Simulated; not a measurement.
**Rb3Sn: structure types compared**

2 trial structures of Rb3Sn are relaxed, then compared.

Computed with an electronic-structure code (DFT PBE, scalar-relativistic, plane waves, PAW, unless a step's input says otherwise).

## (1) The starting structure

Symmetry: Fm-3m, No. 225, cubic system. Conventional cell: a = 9.317 Å, b = 9.317 Å, c = 9.317 Å, α = 90.00°, β = 90.00°, γ = 90.00°. Rb (site symmetry -43m) is surrounded by 4 Rb at 4.03 Å and 4 Sn at 4.03 Å. Rb (site symmetry m-3m) has 8 Rb at 4.03 Å as nearest neighbours. Sn (site symmetry m-3m) has 8 Rb at 4.03 Å as nearest neighbours.

Coordinates:

```xyz
4
Lattice="0.0000 4.6586 4.6586 4.6586 0.0000 4.6586 4.6586 4.6586 0.0000" Properties=species:S:1:pos:R:3 pbc="T T T"
Rb    2.3293    2.3293    2.3293
Rb    6.9879    6.9879    6.9879
Rb    4.6586    4.6586    4.6586
Sn    0.0000    0.0000    0.0000
```

This is candidate A: structure listed in a database for this formula (Fm-3m, No. 225).

## (2) Quick check of gap, pressure and forces (candidate A)

input.yaml

```yaml
crystal:
  lattice:
    - [0.0, 4.658584, 4.658584]
    - [4.658584, 0.0, 4.658584]
    - [4.658584, 4.658584, 0.0]
  atoms:
    - { symbol: Rb, position: [0.25, 0.25, 0.25] }
    - { symbol: Rb, position: [0.75, 0.75, 0.75] }
    - { symbol: Rb, position: [0.5, 0.5, 0.5] }
    - { symbol: Sn, position: [0.0, 0.0, 0.0] }
basis:
  ecutwfc: 420
kpoints:
  mp_grid: { grid: [4, 4, 4] }
hamiltonian:
  xc: pbe
scf:
  occupations: { method: gaussian, width: 0.1 }
  lower_state_search: "off"
output:
  forces: true
  stress: true
  eigenvalues: true
```

Run with:

```sh
$ dft run input.yaml --threads 1 --pin off --max-ram 2560MiB --backend cpu --events-out ev --progress --plain --runs-dir out
```

Standard output, shortened:

```text
Warning: RAYON_NUM_THREADS=1 ignored (pool sized by the plan → 1); use --threads N
[...]
Pseudopotentials: kind: paw
Pseudopotential: Rb, paw, valence charge 9, recommended cutoff 420 eV (normal), Rb.paw
Pseudopotential: Sn, paw, valence charge 14, recommended cutoff 420 eV (normal), Sn.paw
Functional definition: PBE
[...]
Crystal: 4 atoms, lattice volume = 202.205 Å³
Basis set: ecut = 420 eV, 3839 PW (Γ), exchange–correlation on 90×90×90 points (8 copies of the dense FFT grid, shifted against one another)
Bands: 25, of which v1, the nominal top of the filled ones, is band 21 counted from 1 (20 counted from 0)
Symmetry: 48 space group operations
Space group: Fm-3m (ITA 225), of the structure as read, at distance tolerance 5.9e-5 Å
k-points: 8 of 64
[...]
SCF iter   1: F=—  HF=-15826.220337 eV  |F-HF|=—  |Δ(HF+E_count)|=         —  Δρ=7.54e-4  dr2=2.27e-3  ethr=1.77e-3  ⟨swp⟩=6.6  Hψ=915  notcnv=0
[...]
SCF iter   7: F=-15826.220977 eV  HF=-15826.220977 eV  |F-HF|=3.15e-8  |Δ(HF+E_count)|=   1.22e-8  Δρ=5.39e-6  dr2=5.84e-8  ethr=2.44e-10  ⟨swp⟩=8.1  Hψ=1092  notcnv=0
[...]
SCF converged after 7 iterations
Free energy (F): -15826.220977 eV
[...]
E sigma→0 (E₀):  -15826.192249 eV
Entropy (-TS):   -0.057456 eV (-14.364 meV/atom)
Fermi energy:    4.356385 eV
[...]
--- Forces (eV/Å), atoms counted from 1 ---
  atom   1  Rb     0.00000000     0.00000000     0.00000000
  atom   2  Rb     0.00000000    -0.00000000    -0.00000000
  atom   3  Rb    -0.00000000     0.00000000     0.00000000
  atom   4  Sn    -0.00000000     0.00000000     0.00000000
[...]
--- Stress (GPa, compression-positive) ---
       -0.024603       0.000000       0.000000
        0.000000      -0.024603      -0.000000
        0.000000      -0.000000      -0.024603
  P = ⅓ Tr σ = -0.0246 GPa (-0.246 kbar)
--- Band table (eV; the first three rows and the last of 8) ---
  k-point 0: bands = ["-24.3718", "-23.6171", "-23.6062", "-16.1230", "-16.1230", "-16.1230", "-16.1191", "-16.1191", "-8.4941", "-8.4941", "-8.4941", "-7.7832", "-7.7832", "-7.7832", "-7.6673", "-7.6673", "-7.6673", "-1.6847", "4.3600", "4.3600", "4.3600", "4.4135", "6.2917", "6.2917", "7.2936"]
[...]
```

It took 2.5 s on 1 thread of Arm Neoverse V1, shared host; peak memory 0.39 GiB.

The probe gives pressure 0.0 GPa, largest force 0.00 eV/Å, gap on this mesh none (metal). The gap decides the next run's mesh: 10×10×10 points.

## (3) Full relaxation (candidate A)

Edit input.yaml of step 2 so:

```diff
@@ -13,3 +13,3 @@
 kpoints:
-  mp_grid: { grid: [4, 4, 4] }
+  mp_grid: { grid: [10, 10, 10] }
 hamiltonian:
@@ -18,3 +18,2 @@
   occupations: { method: gaussian, width: 0.1 }
-  lower_state_search: "off"
 output:
@@ -23 +22,6 @@
   eigenvalues: true
+relax:
+  adjacent_minimum: "off"
+  f_tol: 0.01
+  max_steps: 80
+  cell: { stress_tol: 0.05 }
```

Run with:

```sh
$ dft run input.yaml --threads 1 --pin off --max-ram 2560MiB --backend cpu --events-out ev --progress --plain --runs-dir out
```

Standard output, shortened:

```text
Warning: RAYON_NUM_THREADS=1 ignored (pool sized by the plan → 1); use --threads N
[...]
[... 4 set-up lines as earlier in the session ...]
[...]
Crystal: 4 atoms, lattice volume = 202.205 Å³
Basis set: ecut = 420 eV, 3839 PW (Γ), exchange–correlation on 90×90×90 points (8 copies of the dense FFT grid, shifted against one another)
Bands: 25, of which v1, the nominal top of the filled ones, is band 21 counted from 1 (20 counted from 0)
[... 2 set-up lines as earlier in the session ...]
k-points: 47 of 1000
[...]
SCF iter   1: F=—  HF=-15826.211149 eV  |F-HF|=—  |Δ(HF+E_count)|=         —  Δρ=7.92e-4  dr2=2.75e-3  ethr=1.77e-3  ⟨swp⟩=6.7  Hψ=5457  notcnv=0
[...]
  atom   2  Rb    -0.00000000     0.00000000     0.00000000
  atom   3  Rb     0.00000000    -0.00000000     0.00000000
  atom   4  Sn    -0.00000000    -0.00000000     0.00000000
[...]
--- Stress (GPa, compression-positive) ---
        0.026518      -0.000000      -0.000000
       -0.000000       0.026518      -0.000000
       -0.000000      -0.000000       0.026518
  P = ⅓ Tr σ = 0.0265 GPa (0.265 kbar)
--- Band table (eV; the first three rows and the last of 47) ---
[... band rows left out ...]
[...]
--- Relaxed structure (1 steps of the walk, 1 accepted, 1 SCFs on fresh bases) ---
  F+E_penalty+E_count = -15826.21189583 eV   max|allowed force component| = 2.082e-17 eV/Å   (the final SCF, on the basis selected at the relaxed cell)
  cell:  # Å, volume = 202.2050 Å³
    - [0.0, 4.658584, 4.658584]
    - [4.658584, 0.0, 4.658584]
    - [4.658584, 4.658584, 0.0]
  atoms:
    - { symbol: Rb, position: [0.25, 0.25, 0.25] }
    - { symbol: Rb, position: [0.7499999999999999, 0.7499999999999999, 0.7499999999999999] }
    - { symbol: Rb, position: [0.5, 0.5, 0.5] }
    - { symbol: Sn, position: [0.0, 0.0, 0.0] }
```

It took 28 s on 1 thread of Arm Neoverse V1, shared host; peak memory 0.52 GiB.

Step by step:

```csv
step,E - E(step 1) (eV/cell),largest force component (eV/Å),pressure (GPa),volume (Å³)
1,0.0000,0.0000,0.03,202.20
2,0.0000,0.0000,0.03,202.20
```

Step 1 is the start. Step 2 repeats the geometry before it on a plane-wave basis chosen anew for that cell, so its energy need not be comparable with the rows above.

Lengths and angles in the start's conventional setting:

|  | before | after | change |
| --- | --- | --- | --- |
| a (Å) | 9.317 | 9.317 | 0.0 % |
| b (Å) | 9.317 | 9.317 | 0.0 % |
| c (Å) | 9.317 | 9.317 | 0.0 % |
| volume (Å³/atom) | 50.55 | 50.55 | 0.0 % |
| shortest distance (Å) | 4.034 | 4.034 | 0.0 % |
| space group (0.01 Å) | Fm-3m | Fm-3m | same |

The run keeps the 48 symmetry operations of the start, so it could not have lowered the symmetry.

## (4) Changing settings: mp_grid.grid [15, 15, 15], occupations.method tetrahedron_uncorrected, width left out

Edit input.yaml of step 3 so:

```diff
@@ -13,3 +13,3 @@
 kpoints:
-  mp_grid: { grid: [10, 10, 10] }
+  mp_grid: { grid: [15, 15, 15] }
 hamiltonian:
@@ -17,11 +17,6 @@
 scf:
-  occupations: { method: gaussian, width: 0.1 }
+  occupations: { method: tetrahedron_uncorrected }
 output:
   forces: true
+  eigenvalues: true
   stress: true
-  eigenvalues: true
-relax:
-  adjacent_minimum: "off"
-  f_tol: 0.01
-  max_steps: 80
-  cell: { stress_tol: 0.05 }
```

Run with:

```sh
$ dft run input.yaml --threads 1 --pin off --max-ram 2560MiB --backend cpu --events-out ev --progress --plain --runs-dir out
```

Standard output, shortened:

```text
Warning: RAYON_NUM_THREADS=1 ignored (pool sized by the plan → 1); use --threads N
[...]
[... 4 set-up lines as earlier in the session ...]
[...]
Crystal: 4 atoms, lattice volume = 202.205 Å³
Basis set: ecut = 420 eV, 3839 PW (Γ), exchange–correlation on 90×90×90 points (8 copies of the dense FFT grid, shifted against one another)
Bands: 25, of which v1, the nominal top of the filled ones, is band 21 counted from 1 (20 counted from 0)
[... 2 set-up lines as earlier in the session ...]
k-points: 120 of 3375
[...]
SCF iter   1: F=—  HF=-15826.170053 eV  |F-HF|=—  |Δ(HF+E_count)|=         —  Δρ=7.73e-4  dr2=2.11e-3  ethr=1.77e-3  ⟨swp⟩=8.1  Hψ=15206  notcnv=0
[...]
SCF iter   7: F=-15826.171008 eV  HF=-15826.171008 eV  |F-HF|=2.27e-9  |Δ(HF+E_count)|=   1.24e-7  Δρ=2.54e-6  dr2=2.63e-8  ethr=2.44e-10  ⟨swp⟩=5.7  Hψ=12534  notcnv=0
[...]
SCF converged after 7 iterations
Free energy (F): -15826.171008 eV
[...]
E sigma→0 (E₀):  -15826.171008 eV
Entropy (-TS):   -0.000012 eV (-0.003 meV/atom)
Fermi energy:    4.315071 eV
[...]
--- Forces (eV/Å), atoms counted from 1 ---
  atom   1  Rb    -0.00000000    -0.00000000    -0.00000000
  atom   2  Rb    -0.00000000     0.00000000    -0.00000000
  atom   3  Rb    -0.00000000     0.00000000     0.00000000
  atom   4  Sn    -0.00000000     0.00000000    -0.00000000
[...]
--- Stress (GPa, compression-positive) ---
       -0.015698       0.000000       0.000000
       -0.000000      -0.015698       0.000000
        0.000000      -0.000000      -0.015698
  P = ⅓ Tr σ = -0.0157 GPa (-0.157 kbar)
--- Band table (eV; the first three rows and the last of 120) ---
[... band rows left out ...]
[...]
```

It took 28 s on 1 thread of Arm Neoverse V1, shared host; peak memory 0.69 GiB.

```csv
run,ending,energy change,pressure (GPa),gap (eV),force (eV/Å),cycles,time
step 3,converged,0,0.0,0.00,0.00,-,28 s
variant,converged,+2.5 meV/atom (σ→0),0.0,0.00,0.00,7,28 s
```

Changing the k-point mesh and smearing moves the energy by +2.5 meV/atom (σ→0 values). More than one kind of setting changed, and this run alone doesn't tell their shares apart.

## (5) Candidate B: Cu3Pd type (P4/mmm, No. 123)

It takes space group P4/mmm (No. 123, tetragonal). Conventional cell: a = 5.848 Å, b = 5.848 Å, c = 5.788 Å, α = 90.00°, β = 90.00°, γ = 90.00°. Around Rb (site symmetry mmm) lie 8 Rb at 4.11 to 4.13 Å and 4 Sn at 4.11 Å. Around Rb (site symmetry 4/mmm) lie 8 Rb at 4.11 Å and 4 Sn at 4.13 Å. Sn (site symmetry 4/mmm) has 12 Rb at 4.11 to 4.13 Å as nearest neighbours.

```
CELL_PARAMETERS angstrom
5.84766 0.00000 0.00000
0.00000 5.84766 0.00000
0.00000 0.00000 5.78755
ATOMIC_POSITIONS crystal
Rb 0.00000 0.50000 0.50000
Rb 0.50000 0.00000 0.50000
Rb 0.50000 0.50000 0.00000
Sn 0.00000 0.00000 0.00000
```

## (6) Probe: one point at the start (candidate B)

input.yaml

```yaml
crystal:
  lattice:
    - [5.8476595965, 0.0, 0.0]
    - [0.0, 5.8476595965, 0.0]
    - [0.0, 0.0, 5.7875538176]
  atoms:
    - { symbol: Rb, position: [0.0, 0.5, 0.5] }
    - { symbol: Rb, position: [0.5, 0.0, 0.5] }
    - { symbol: Rb, position: [0.5, 0.5, 0.0] }
    - { symbol: Sn, position: [0.0, 0.0, 0.0] }
basis:
  ecutwfc: 420
kpoints:
  mp_grid: { grid: [4, 4, 4] }
hamiltonian:
  xc: pbe
scf:
  occupations: { method: gaussian, width: 0.1 }
  lower_state_search: "off"
output:
  forces: true
  stress: true
  eigenvalues: true
```

Run with:

```sh
$ dft run input.yaml --threads 1 --pin off --max-ram 2560MiB --backend cpu --events-out ev --progress --plain --runs-dir out
```

Standard output, shortened:

```text
[...]
SCF converged after 7 iterations
Free energy (F): -15825.970370 eV
[...]
E sigma→0 (E₀):  -15825.956152 eV
Entropy (-TS):   -0.028437 eV (-7.109 meV/atom)
Fermi energy:    4.738080 eV
[...]
--- Forces (eV/Å), atoms counted from 1 ---
  atom   1  Rb     0.00000000     0.00000000     0.00000000
  atom   2  Rb    -0.00000000     0.00000000     0.00000000
  atom   3  Rb     0.00000000     0.00000000     0.00000000
  atom   4  Sn    -0.00000000    -0.00000000     0.00000000
[...]
--- Stress (GPa, compression-positive) ---
        0.567456       0.000000       0.000000
        0.000000       0.567456       0.000000
        0.000000       0.000000       0.554016
  P = ⅓ Tr σ = 0.5630 GPa (5.630 kbar)
--- Band table (eV; the first three rows and the last of 18) ---
  k-point 0: bands = ["-23.7292", "-23.6720", "-23.6566", "-15.9811", "-15.9811", "-15.9804", "-15.9731", "-15.9703", "-8.1018", "-8.0849", "-8.0849", "-7.6923", "-7.6923", "-7.6783", "-7.6361", "-7.6361", "-7.6356", "-1.5768", "3.7114", "5.0514", "5.0514", "5.0894", "6.2607", "6.2866", "7.0326"]
[...]
```

Run time: 5.3 s. Hardware: 1 thread of Arm Neoverse V1, shared host; peak memory 0.4 GiB.

The probe gives pressure 0.6 GPa, largest force 0.00 eV/Å, gap on this mesh none (metal). By this gap the next run takes a mesh of 8×8×8.

## (7) Full relaxation (candidate B)

Edit input.yaml of step 6 so:

```diff
@@ -13,3 +13,3 @@
 kpoints:
-  mp_grid: { grid: [4, 4, 4] }
+  mp_grid: { grid: [8, 8, 8] }
 hamiltonian:
@@ -18,3 +18,2 @@
   occupations: { method: gaussian, width: 0.1 }
-  lower_state_search: "off"
 output:
@@ -23 +22,6 @@
   eigenvalues: true
+relax:
+  adjacent_minimum: "off"
+  f_tol: 0.01
+  max_steps: 80
+  cell: { stress_tol: 0.05 }
```

Run with:

```sh
$ dft run input.yaml --threads 1 --pin off --max-ram 2560MiB --backend cpu --events-out ev --progress --plain --runs-dir out
```

Standard output, shortened:

```text
Warning: RAYON_NUM_THREADS=1 ignored (pool sized by the plan → 1); use --threads N
[...]
[... 4 set-up lines as earlier in the session ...]
[...]
Crystal: 4 atoms, lattice volume = 197.906 Å³
Basis set: ecut = 420 eV, 3871 PW (Γ), exchange–correlation on 80×80×80 points (8 copies of the dense FFT grid, shifted against one another)
Bands: 25, of which v1, the nominal top of the filled ones, is band 21 counted from 1 (20 counted from 0)
Symmetry: 16 space group operations
Space group: P4/mmm (ITA 123), of the structure as read, at distance tolerance 5.8e-5 Å
k-points: 75 of 512
[...]
SCF iter   1: F=—  HF=-15825.943937 eV  |F-HF|=—  |Δ(HF+E_count)|=         —  Δρ=9.29e-4  dr2=4.42e-3  ethr=1.77e-3  ⟨swp⟩=7.1  Hψ=9020  notcnv=0
[...]
  atom   3  Rb     0.00000000    -0.00000000     0.00000000
  atom   4  Sn     0.00000000     0.00000000     0.00000000
[...]
--- Stress (GPa, compression-positive) ---
        0.038950       0.000000       0.000000
        0.000000       0.038950       0.000000
        0.000000       0.000000       0.046803
  P = ⅓ Tr σ = 0.0416 GPa (0.416 kbar)
--- Band table (eV; the first three rows and the last of 75) ---
[... band rows left out ...]
[...]
--- Relaxed structure (3 steps of the walk, 3 accepted, 1 SCFs on fresh bases) ---
  F+E_penalty+E_count = -15825.97189066 eV   max|allowed force component| = 1.499e-29 eV/Å   (the final SCF, on the basis selected at the relaxed cell)
  cell:  # Å, volume = 212.3207 Å³
    - [5.984980555918147, 0.0, 0.0]
    - [0.0, 5.984980555918147, 0.0]
    - [0.0, 0.0, 5.927436328435281]
  atoms:
    - { symbol: Rb, position: [-9.508228356379192e-37, 0.5, 0.5] }
    - { symbol: Rb, position: [0.5, -2.1629711863560276e-36, 0.5] }
    - { symbol: Rb, position: [0.5, 0.5, 0.0] }
    - { symbol: Sn, position: [-9.449932664553611e-36, 8.603640034947767e-37, 0.0] }
```

Wall time 90 s (1 thread of Arm Neoverse V1, shared host); peak memory 0.62 GiB.

Step by step:

```
step  energy from step 1 (eV/cell)  largest force component (eV/Å)  pressure (GPa)  volume (Å³)
   1                        0.0000                          0.0000            0.61       197.91
   2                       -0.0124                          0.0000            0.44       201.72
   3                       -0.0276                          0.0000            0.04       212.32
   4                       -0.0279                          0.0000            0.04       212.32
```

Step 1 is the start. Step 4 repeats the geometry before it on a plane-wave basis chosen anew for that cell, so its energy need not be comparable with the rows above.

|  | before | after | change |
| --- | --- | --- | --- |
| a (Å) | 5.848 | 5.985 | +2.3 % |
| b (Å) | 5.848 | 5.985 | +2.3 % |
| c (Å) | 5.788 | 5.927 | +2.4 % |
| volume (Å³/atom) | 49.48 | 53.08 | +7.3 % |
| shortest distance (Å) | 4.114 | 4.212 | +2.4 % |
| space group (0.01 Å) | P4/mmm | P4/mmm | same |

The run keeps the 16 symmetry operations of the start, so it could not have lowered the symmetry.

## (8) Second relaxation (candidate B)

Edit input.yaml of step 7 so:

```diff
@@ -2,5 +2,5 @@
   lattice:
-    - [5.8476595965, 0.0, 0.0]
-    - [0.0, 5.8476595965, 0.0]
-    - [0.0, 0.0, 5.7875538176]
+    - [5.9849805559, 0.0, 0.0]
+    - [0.0, 5.9849805559, 0.0]
+    - [0.0, 0.0, 5.9274363284]
   atoms:
```

Run with:

```sh
$ dft run input.yaml --threads 1 --pin off --max-ram 2560MiB --backend cpu --events-out ev --progress --plain --runs-dir out
```

Standard output, shortened:

```text
Warning: RAYON_NUM_THREADS=1 ignored (pool sized by the plan → 1); use --threads N
[...]
[... 4 set-up lines as earlier in the session ...]
[...]
Crystal: 4 atoms, lattice volume = 212.321 Å³
Basis set: ecut = 420 eV, 4143 PW (Γ), exchange–correlation on 90×90×80 points (8 copies of the dense FFT grid, shifted against one another)
Bands: 25, of which v1, the nominal top of the filled ones, is band 21 counted from 1 (20 counted from 0)
[... 1 set-up line as earlier in the session ...]
Space group: P4/mmm (ITA 123), of the structure as read, at distance tolerance 6.0e-5 Å
k-points: 75 of 512
[...]
SCF iter   1: F=—  HF=-15825.972104 eV  |F-HF|=—  |Δ(HF+E_count)|=         —  Δρ=9.68e-4  dr2=8.14e-3  ethr=1.77e-3  ⟨swp⟩=7.1  Hψ=8939  notcnv=0
[...]
  atom   1  Rb     0.00000000     0.00000000     0.00000000
  atom   2  Rb    -0.00000000     0.00000000     0.00000000
  atom   3  Rb     0.00000000     0.00000000     0.00000000
  atom   4  Sn    -0.00000000    -0.00000000     0.00000000
[...]
--- Stress (GPa, compression-positive) ---
        0.038951       0.000000       0.000000
        0.000000       0.038951       0.000000
        0.000000       0.000000       0.046804
  P = ⅓ Tr σ = 0.0416 GPa (0.416 kbar)
--- Band table (eV; the first three rows and the last of 75) ---
[... band rows left out ...]
[...]
--- Relaxed structure (1 steps of the walk, 1 accepted, 1 SCFs on fresh bases) ---
  F+E_penalty+E_count = -15825.97189066 eV   max|allowed force component| = 1.657e-29 eV/Å   (the final SCF, on the basis selected at the relaxed cell)
  cell:  # Å, volume = 212.3207 Å³
    - [5.9849805559, 0.0, 0.0]
    - [0.0, 5.9849805559, 0.0]
    - [0.0, 0.0, 5.9274363284]
  atoms:
    - { symbol: Rb, position: [0.0, 0.5, 0.5] }
    - { symbol: Rb, position: [0.5, 0.0, 0.5] }
    - { symbol: Rb, position: [0.5, 0.5, 0.0] }
    - { symbol: Sn, position: [0.0, 0.0, 0.0] }
```

Wall time 50 s (1 thread of Arm Neoverse V1, shared host); peak memory 0.61 GiB.

Relaxation path:

| step | energy from step 1 (eV/cell) | largest force component (eV/Å) | pressure (GPa) | volume (Å³) |
| --- | --- | --- | --- | --- |
| 1 | 0.0000 | 0.0000 | 0.04 | 212.32 |
| 2 | 0.0000 | 0.0000 | 0.04 | 212.32 |

Step 1 is the start. Step 2 repeats the geometry before it on a plane-wave basis chosen anew for that cell, so its energy need not be comparable with the rows above.

|  | before | after | change |
| --- | --- | --- | --- |
| a (Å) | 5.985 | 5.985 | 0.0 % |
| b (Å) | 5.985 | 5.985 | 0.0 % |
| c (Å) | 5.927 | 5.927 | 0.0 % |
| volume (Å³/atom) | 53.08 | 53.08 | 0.0 % |
| shortest distance (Å) | 4.212 | 4.212 | 0.0 % |
| space group (0.01 Å) | P4/mmm | P4/mmm | same |

The run keeps the 16 symmetry operations of the start, so it could not have lowered the symmetry.

## (9) Ranking

Formation energies count from the elements, computed with the same settings in runs not shown here.

| candidate | start | space group at the end | atoms | volume (Å³/atom) | energy above the lowest (meV/atom) | gap on the mesh (eV) | formation energy (eV/atom) |
| --- | --- | --- | --- | --- | --- | --- | --- |
| A | structure listed in a database for this formula (Fm-3m, No. 225) | Fm-3m | 4 | 50.55 | 0.0 | 0.00 | +0.020 |
| B | Cu3Pd type (P4/mmm, No. 123) | P4/mmm | 4 | 53.08 | 56.5 | 0.00 | +0.077 |

What this shows: A (Fm-3m) is lowest, 57 meV/atom under B. Other structures, not tried here, may lie lower. The lowest formation energy here, +0.02 eV/atom, is positive, so the elements lie lower than the structures tried; another structure of the compound can lie lower.
